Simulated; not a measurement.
# SrSbO3 (Pm-3m) in the unnamed code: convergence with wavefunction cutoff

Aim: find how far wavefunction cutoff must go before the results for SrSbO3 settle, at r2SCAN. This setting moves, with any that are tied to it; all else stays.

Program: the unnamed code. These are calculated values, not measurements. Logs are shortened: lines on timing, memory, paths and dates and some standing lists are left out, and cuts for length are marked.

## 1. The crystal as given

It takes space group Pm-3m (No. 221, cubic). Conventional cell: a = 4.209 Å, b = 4.209 Å, c = 4.209 Å, α = 90.00°, β = 90.00°, γ = 90.00°. Around Sb (site symmetry m-3m) lie 6 O at 2.10 Å. Sr (site symmetry m-3m) has 12 O at 2.98 Å as nearest neighbours. O (site symmetry 4/mmm) is surrounded by 2 Sb at 2.10 Å.

The cell comes from a database or a generator and needn't be the stable form of this composition.

## 2. With wavefunction cutoff 400 eV

input.yaml reads:

```yaml
crystal:
  lattice:
    - [4.208672, 0.0, 0.0]
    - [0.0, 4.208672, 0.0]
    - [0.0, 0.0, 4.208672]
  atoms:
    - { symbol: Sb, position: [0.5, 0.5, 0.5] }
    - { symbol: Sr, position: [0.0, 0.0, 0.0] }
    - { symbol: O, position: [0.0, 0.5, 0.5] }
    - { symbol: O, position: [0.5, 0.0, 0.5] }
    - { symbol: O, position: [0.5, 0.5, 0.0] }
hamiltonian:
  xc: r2scan
  pseudopotentials: { kind: paw, source: jth }
kpoints:
  mp_grid: { grid: [5, 5, 5] }
scf:
  occupations: { method: fermi_dirac, width: 0.05 }
output:
  forces: true
  stress: true
  eigenvalues: true
basis:
  ecutwfc: "400 eV"
```

Potentials or basis: JTH PAW.

Launch:

```console
$ dft run input.yaml --threads 2 --pin off --max-ram 5632MiB --backend cpu --events-out ev --progress --plain --runs-dir out
```

What it wrote:

```text
Warning: basis.ecutwfc = 400 eV is below the records' recommended 1950 eV, and the density's cutoff is lower with it unless basis.ecutrho_ratio is high enough to keep the records' density cutoff: compare with a run at a higher cutoff
Warning: the checks of this Sb dataset prove no rule for summing its radial tables, as where they were carried onto another mesh than they were made on, and Gregory's rule is taken, under which a leading mesh point left out moves its sums only by what lay on the interval it spanned. That does not make them correct, and they differ from Quantum ESPRESSO's on this file; a re-export a fraction of a mesh step off can move them. hamiltonian.pseudopotentials.radial_quadrature: simpson_from_first_knot sums it by `pw.x`'s rule; on a PAW file no value gives `pw.x`'s numbers. What more to know: hamiltonian.pseudopotentials.radial_quadrature, in the input reference
Warning: the checks of this Sr dataset prove no rule for summing its radial tables, as where they were carried onto another mesh than they were made on, and Gregory's rule is taken, under which a leading mesh point left out moves its sums only by what lay on the interval it spanned. That does not make them correct, and they differ from Quantum ESPRESSO's on this file; a re-export a fraction of a mesh step off can move them. hamiltonian.pseudopotentials.radial_quadrature: simpson_from_first_knot sums it by `pw.x`'s rule; on a PAW file no value gives `pw.x`'s numbers. What more to know: hamiltonian.pseudopotentials.radial_quadrature, in the input reference
Warning: the checks of this O dataset prove no rule for summing its radial tables, as where they were carried onto another mesh than they were made on, and Gregory's rule is taken, under which a leading mesh point left out moves its sums only by what lay on the interval it spanned. That does not make them correct, and they differ from Quantum ESPRESSO's on this file; a re-export a fraction of a mesh step off can move them. hamiltonian.pseudopotentials.radial_quadrature: simpson_from_first_knot sums it by `pw.x`'s rule; on a PAW file no value gives `pw.x`'s numbers. What more to know: hamiltonian.pseudopotentials.radial_quadrature, in the input reference
Warning: RAYON_NUM_THREADS=2 ignored (pool sized by the plan → 2); use --threads N
Engine: dft, x86_64-unknown-linux-gnu
Pseudopotentials: kind: paw
Pseudopotential: Sb, paw, valence charge 15, recommended cutoff 1950 eV (normal), Sb.paw
Pseudopotential: Sr, paw, valence charge 10, recommended cutoff 690 eV (normal), Sr.paw
Pseudopotential: O, paw, valence charge 6, recommended cutoff 1380 eV (normal), O.paw
Functional definition: r2SCAN
  parameter k0 = 0.174
  parameter k1 = 0.065
  parameter a1 = 4.9479
  exchange = r2scan_x(k0 = k0, k1 = k1, a1 = a1)
  correlation = r2scan_c
Crystal: 5 atoms, lattice volume = 74.548 Å³
Basis set: ecut = 400 eV, 1357 PW (Γ), exchange–correlation on 120×120×120 points (64 copies of the dense FFT grid, shifted against one another)
Bands: 27, of which v1, the nominal top of the filled ones, is band 22 counted from 1 (21 counted from 0)
Symmetry: 48 space group operations
Space group: Pm-3m (ITA 221), of the structure as read, at distance tolerance 4.2e-5 Å
k-points: 10 of 125
Non-local potential: Sb, projectors of the file, l = 0: 2, l = 1: 2, l = 2: 2
Non-local potential: Sr, projectors of the file, l = 0: 2, l = 1: 2, l = 2: 2
Non-local potential: O, projectors of the file, l = 0: 2, l = 1: 2
PAW form: soft (Blöchl's): semilocal exchange-correlation on the pseudo side does not see the compensation charge
PAW frozen core: Sb, regenerated for the run's functional (the file was generated under x = pbe(κ = 0.804, μ = 0.2195149727645171), c = pbe(β = 0.06672455060314922))
PAW frozen core: Sr, regenerated for the run's functional (the file was generated under x = pbe(κ = 0.804, μ = 0.2195149727645171), c = pbe(β = 0.06672455060314922))
PAW frozen core: O, regenerated for the run's functional (the file was generated under x = pbe(κ = 0.804, μ = 0.2195149727645171), c = pbe(β = 0.06672455060314922))
PAW one-centre angular grid: Sb, 590 points (default); XC on 209 of its mesh's 947 points in the sphere
PAW one-centre angular grid: Sr, 590 points (default); XC on 160 Gauss nodes
PAW one-centre angular grid: O, 302 points (default); XC on 160 Gauss nodes
Initial density: superposition of atomic densities (chi_scale 0.1, normalization cell, long waves kept (reshape's long-wave potential 0.01 eV rms))
Initial wavefunctions: pseudopotential atomic-orbital guess
Functional: x = r2scan, c = r2scan; τ floored in thin density (d = 2e-4 eV/Å³)
SCF iter   1: F=—  HF=-11748.100852 eV  |F-HF|=—  |Δ(HF+E_count)|=         —  Δρ=4.95e-2  dr2=1.41e0  dr2_τ=2.51e-1  ethr=3.10e-3  ⟨swp⟩=6.3  Hψ=1420  notcnv=0
preconditioner: auto → Resta (q_TF=auto, 2.489 Å⁻¹)  ε∞=3.6  [insulator: Δε(μ)=0.271 eV  Ē_g=14.889 eV  σ=0.050 eV  W_gap=0.74  n_scr=18 (ndim 8)  ℏωp=23.9 eV  f_vac=0.000  D(μ)=1.51/eV (n_scr^D=6)  ε∞_Penn≈3.6]
SCF iter   2: F=—  HF=-11748.096832 eV  |F-HF|=—  |Δ(HF+E_count)|=   4.02e-3  Δρ=2.89e-2  dr2=4.53e-1  dr2_τ=3.12e-2  ethr=3.10e-3  ⟨swp⟩=2.0  Hψ=393  notcnv=0  defer=10
SCF iter   3: F=—  HF=-11748.104404 eV  |F-HF|=—  |Δ(HF+E_count)|=   7.57e-3  Δρ=4.01e-3  dr2=1.15e-2  dr2_τ=3.42e-3  ethr=1.05e-3  ⟨swp⟩=3.0  Hψ=475  notcnv=0
automatic band count: iteration 3 solves 26 bands in place of 27: the levels show a gap, and the empty bands left out lie too high to hold charge; the band table lists the bands solved (type scf.n_extra_bands for more)
SCF iter   4: F=—  HF=-11748.105103 eV  |F-HF|=—  |Δ(HF+E_count)|=   6.98e-4  Δρ=2.06e-3  dr2=2.19e-3  dr2_τ=7.79e-4  ethr=2.68e-5  ⟨swp⟩=2.1  Hψ=507  notcnv=0
SCF iter   5: F=—  HF=-11748.104920 eV  |F-HF|=—  |Δ(HF+E_count)|=   1.83e-4  Δρ=4.11e-4  dr2=8.43e-5  dr2_τ=1.72e-5  ethr=5.08e-6  ⟨swp⟩=2.1  Hψ=407  notcnv=0
SCF iter   6: F=—  HF=-11748.104980 eV  |F-HF|=—  |Δ(HF+E_count)|=   5.99e-5  Δρ=7.87e-5  dr2=3.60e-6  dr2_τ=2.92e-7  ethr=1.96e-7  ⟨swp⟩=2.0  Hψ=464  notcnv=0
SCF iter   7: F=—  HF=-11748.104981 eV  |F-HF|=—  |Δ(HF+E_count)|=   1.48e-6  Δρ=2.37e-5  dr2=2.73e-7  dr2_τ=3.29e-8  ethr=8.37e-9  ⟨swp⟩=2.0  Hψ=458  notcnv=0
SCF iter   8: F=-11748.104982 eV  HF=-11748.104982 eV  |F-HF|=3.69e-9  |Δ(HF+E_count)|=   2.02e-7  Δρ=3.07e-6  dr2=4.67e-9  dr2_τ=7.93e-10  ethr=2.33e-10  ⟨swp⟩=6.2  Hψ=1299  notcnv=0
SCF 1 converged in 8 iterations: F = -11748.104982 eV  dr2 = 4.67e-9
SCF converged after 8 iterations
Free energy (F): -11748.104982 eV
Harris-Foulkes:  -11748.104982 eV  (|F-HF|=3.69e-9)
Internal energy: -11748.093136 eV  (E = F + TS)
E sigma→0 (E₀):  -11748.099059 eV
Entropy (-TS):   -0.011845 eV (-2.369 meV/atom)
Fermi energy:    11.369377 eV
--- Per-component energies (eV) ---
  E_band       = -246.103887
  E_kinetic    = 990.802052
  E_local      = -3536.132450  (includes V_loc(G=0)·N_el)
  E_nonlocal   = 1016.634431
  E_hartree    = 1176.158433
  E_xc         = -483.948277
  E_vxc        = -641.644238  (∫ρ·V_xc dr)
  E_paw        = -7735.999402  (= ΣΔE_a)
  E_vpaw       = -468.264977  (= ΣTr[D̂ρ^β])
  E_aug_tail   = 0.002549  (compensation charges beyond the density's cutoff)
  E_vtau       = 40.182507  (kinetic-family band-sum trace: ∫τ·v_τ [+ j·A + Jᵃ·Aᵃ] dr)
  E_ewald      = -3175.878124
  E_core_change = 0.267652  (= ΣΔE_core)
  E_smearing   = -0.011845  (= −TS)
  E_closure    = -0.000000  (closes the sum)
  Σ components = -11748.104982   (vs F -11748.104982, Δ=0.00e0)
--- Forces (eV/Å), atoms counted from 1 ---
  atom   1  Sb     0.00000000    -0.00000000    -0.00000000
  atom   2  Sr    -0.00000000    -0.00000000    -0.00000000
  atom   3  O      0.00000000    -0.00000000    -0.00000000
  atom   4  O      0.00000000    -0.00000000    -0.00000000
  atom   5  O      0.00000000    -0.00000000     0.00000000
  max |Σ_I F_I| component: 1.63e-28 eV/Å
--- Stress (GPa, compression-positive) ---
       -3.649523       0.000000       0.000000
        0.000000      -3.649523       0.000000
        0.000000       0.000000      -3.649523
  P = ⅓ Tr σ = -3.6495 GPa (-36.495 kbar)
--- Band table (eV; the first three rows and the last of 10) ---
  k-point 0: bands = ["-26.3703", "-20.1633", "-20.1633", "-20.0166", "-20.0166", "-20.0166", "-10.6991", "-8.4429", "-8.4429", "-7.6875", "-7.6875", "-7.6875", "2.8927", "2.8927", "2.8927", "6.2054", "7.1763", "7.1763", "7.1763", "7.3112", "7.3112", "7.3112", "13.8125", "13.8125", "13.9734", "15.5950"]
  k-point 1: bands = ["-26.3678", "-20.1632", "-20.1447", "-20.0180", "-20.0180", "-20.0166", "-10.6075", "-8.7739", "-8.4368", "-7.6787", "-7.6787", "-7.5709", "2.4806", "2.9495", "2.9495", "6.0294", "6.9789", "7.0612", "7.0612", "7.2244", "7.2244", "8.4851", "14.2390", "14.2984", "14.7292", "15.7206"]
  k-point 2: bands = ["-26.3638", "-20.1630", "-20.1145", "-20.0201", "-20.0201", "-20.0165", "-10.3779", "-9.2997", "-8.4269", "-7.6645", "-7.6645", "-7.4735", "2.0540", "3.0390", "3.0390", "5.6848", "6.6847", "6.8901", "6.8901", "7.0754", "7.0754", "10.7287", "14.9257", "15.1108", "15.9541", "16.6448"]
  k-point 9: bands = ["-26.3524", "-20.0883", "-20.0883", "-20.0236", "-20.0236", "-20.0235", "-9.5982", "-9.3161", "-9.3161", "-7.7497", "-7.7497", "-7.6910", "-1.6157", "5.5455", "5.7056", "5.7056", "6.3648", "6.3648", "7.8943", "7.8943", "8.0310", "12.7789", "13.8049", "13.8049", "15.4033", "17.0092"]
```

It took 2.1 s on 2 threads of Intel Xeon Platinum 8259CL at 2.50GHz (Skylake/Cascade Lake), shared host; peak memory 0.45 GiB.

What came out:

```
Free energy            : -11748.1050 eV
Pressure               : -3.6 GPa
Band gap on the k mesh : none (metal or under the smearing width)
```

## 3. With wavefunction cutoff 500 eV

Edit input.yaml of step 2 so:

```diff
@@ -23,2 +23,2 @@
 basis:
-  ecutwfc: "400 eV"
+  ecutwfc: "500 eV"
```

Potentials or basis: JTH PAW.

Launch:

```console
$ dft run input.yaml --threads 2 --pin off --max-ram 5632MiB --backend cpu --events-out ev --progress --plain --runs-dir out
```

Wall time 2.3 s (2 threads of Intel Xeon Platinum 8259CL at 2.50GHz (Skylake/Cascade Lake), shared host); peak memory 0.48 GiB.

Results:

```
Free energy            : -11748.8038 eV
Pressure               : -3.5 GPa
Band gap on the k mesh : none (metal or under the smearing width)
```

## 4. With wavefunction cutoff 600 eV

Edit input.yaml of step 3 so:

```diff
@@ -23,2 +23,2 @@
 basis:
-  ecutwfc: "500 eV"
+  ecutwfc: "600 eV"
```

Launch:

```console
$ dft run input.yaml --threads 2 --pin off --max-ram 5632MiB --backend cpu --events-out ev --progress --plain --runs-dir out
```

Wall time 3.4 s (2 threads of Intel Xeon Platinum 8259CL at 2.50GHz (Skylake/Cascade Lake), shared host); peak memory 0.56 GiB.

What came out:

```yaml
Free_energy: -11748.8409 eV
Pressure: -3.5 GPa
Band_gap_on_the_k_mesh: none (metal or under the smearing width)
```

## 5. With wavefunction cutoff 700 eV

Edit input.yaml of step 4 so:

```diff
@@ -23,2 +23,2 @@
 basis:
-  ecutwfc: "600 eV"
+  ecutwfc: "700 eV"
```

Launch:

```console
$ dft run input.yaml --threads 2 --pin off --max-ram 5632MiB --backend cpu --events-out ev --progress --plain --runs-dir out
```

It took 3.7 s on 2 threads of Intel Xeon Platinum 8259CL at 2.50GHz (Skylake/Cascade Lake), shared host; peak memory 0.64 GiB.

What came out:

| Property | Result |
| --- | --- |
| Free energy | -11748.8684 eV |
| Pressure | -3.5 GPa |
| Band gap on the k mesh | none (metal or under the smearing width) |

## 6. With wavefunction cutoff 850 eV

Edit input.yaml of step 5 so:

```diff
@@ -23,2 +23,2 @@
 basis:
-  ecutwfc: "700 eV"
+  ecutwfc: "850 eV"
```

Potentials or basis: JTH PAW.

Launch:

```console
$ dft run input.yaml --threads 2 --pin off --max-ram 5632MiB --backend cpu --events-out ev --progress --plain --runs-dir out
```

Run time: 4.9 s. Hardware: 2 threads of Intel Xeon Platinum 8259CL at 2.50GHz (Skylake/Cascade Lake), shared host; peak memory 0.79 GiB.

It converged, with:

```yaml
Free_energy: -11748.9258 eV
Pressure: -3.5 GPa
Band_gap_on_the_k_mesh: none (metal or under the smearing width)
```

## 7. With wavefunction cutoff 1000 eV

Edit input.yaml of step 6 so:

```diff
@@ -23,2 +23,2 @@
 basis:
-  ecutwfc: "850 eV"
+  ecutwfc: "1000 eV"
```

Launch:

```console
$ dft run input.yaml --threads 2 --pin off --max-ram 5632MiB --backend cpu --events-out ev --progress --plain --runs-dir out
```

It took 5.1 s on 2 threads of Intel Xeon Platinum 8259CL at 2.50GHz (Skylake/Cascade Lake), shared host; peak memory 0.83 GiB.

It converged, with:

```
Free energy            : -11748.9456 eV
Pressure               : -3.5 GPa
Band gap on the k mesh : none (metal or under the smearing width)
```

## 8. With wavefunction cutoff 1200 eV

Edit input.yaml of step 7 so:

```diff
@@ -23,2 +23,2 @@
 basis:
-  ecutwfc: "1000 eV"
+  ecutwfc: "1200 eV"
```

Launch:

```console
$ dft run input.yaml --threads 2 --pin off --max-ram 5632MiB --backend cpu --events-out ev --progress --plain --runs-dir out
```

Wall time 6.3 s (2 threads of Intel Xeon Platinum 8259CL at 2.50GHz (Skylake/Cascade Lake), shared host); peak memory 0.95 GiB.

The run converged. Its results:

| Property | Result |
| --- | --- |
| Free energy | -11748.9502 eV |
| Pressure | -3.5 GPa |
| Band gap on the k mesh | none (metal or under the smearing width) |

## 9. With wavefunction cutoff 1400 eV

Edit input.yaml of step 8 so:

```diff
@@ -23,2 +23,2 @@
 basis:
-  ecutwfc: "1200 eV"
+  ecutwfc: "1400 eV"
```

Potentials or basis: JTH PAW.

Launch:

```console
$ dft run input.yaml --threads 2 --pin off --max-ram 5632MiB --backend cpu --events-out ev --progress --plain --runs-dir out
```

Run time: 8.5 s. Hardware: 2 threads of Intel Xeon Platinum 8259CL at 2.50GHz (Skylake/Cascade Lake), shared host; peak memory 1.2 GiB.

It converged, with:

```
Free energy            : -11748.9546 eV
Pressure               : -3.5 GPa
Band gap on the k mesh : none (metal or under the smearing width)
```

## 10. With wavefunction cutoff 1700 eV

Edit input.yaml of step 9 so:

```diff
@@ -23,2 +23,2 @@
 basis:
-  ecutwfc: "1400 eV"
+  ecutwfc: "1700 eV"
```

Launch:

```console
$ dft run input.yaml --threads 2 --pin off --max-ram 5632MiB --backend cpu --events-out ev --progress --plain --runs-dir out
```

Run time: 12 s. Hardware: 2 threads of Intel Xeon Platinum 8259CL at 2.50GHz (Skylake/Cascade Lake), shared host; peak memory 1.5 GiB.

Results (log left out):

```yaml
Free_energy: -11748.9588 eV
Pressure: -3.5 GPa
Band_gap_on_the_k_mesh: none (metal or under the smearing width)
```

## 11. The series at a glance

| wavefunction cutoff | energy less the tightest run, at zero smearing (meV/atom) | pressure (GPa) | SCF cycles | CPU time (s) | peak memory (GiB) |
| --- | --- | --- | --- | --- | --- |
| 400 eV | 170.77 | -3.65 | 8 | 4 | 0.45 |
| 500 eV | 31.00 | -3.46 | 8 | 4.3 | 0.48 |
| 600 eV | 23.59 | -3.45 | 7 | 6.1 | 0.56 |
| 700 eV | 18.08 | -3.47 | 7 | 6.9 | 0.64 |
| 850 eV | 6.61 | -3.47 | 8 | 9.4 | 0.79 |
| 1000 eV | 2.65 | -3.49 | 8 | 9.8 | 0.83 |
| 1200 eV | 1.72 | -3.49 | 8 | 12 | 0.95 |
| 1400 eV | 0.84 | -3.50 | 7 | 16 | 1.2 |
| 1700 eV | 0.00 | -3.50 | 7 | 22 | 1.5 |

Against the tightest run, the energy stays within 1 meV/atom from 1400 eV on; the pressure stays within 0.1 GPa from 500 eV on. The tightest run that finished is the yardstick and may itself not be fully converged.

Caveats: an odd number of electrons without spin polarisation forces a metal; a magnetic or distorted state may lie lower; the cutoff lies under the one recommended for these potentials.
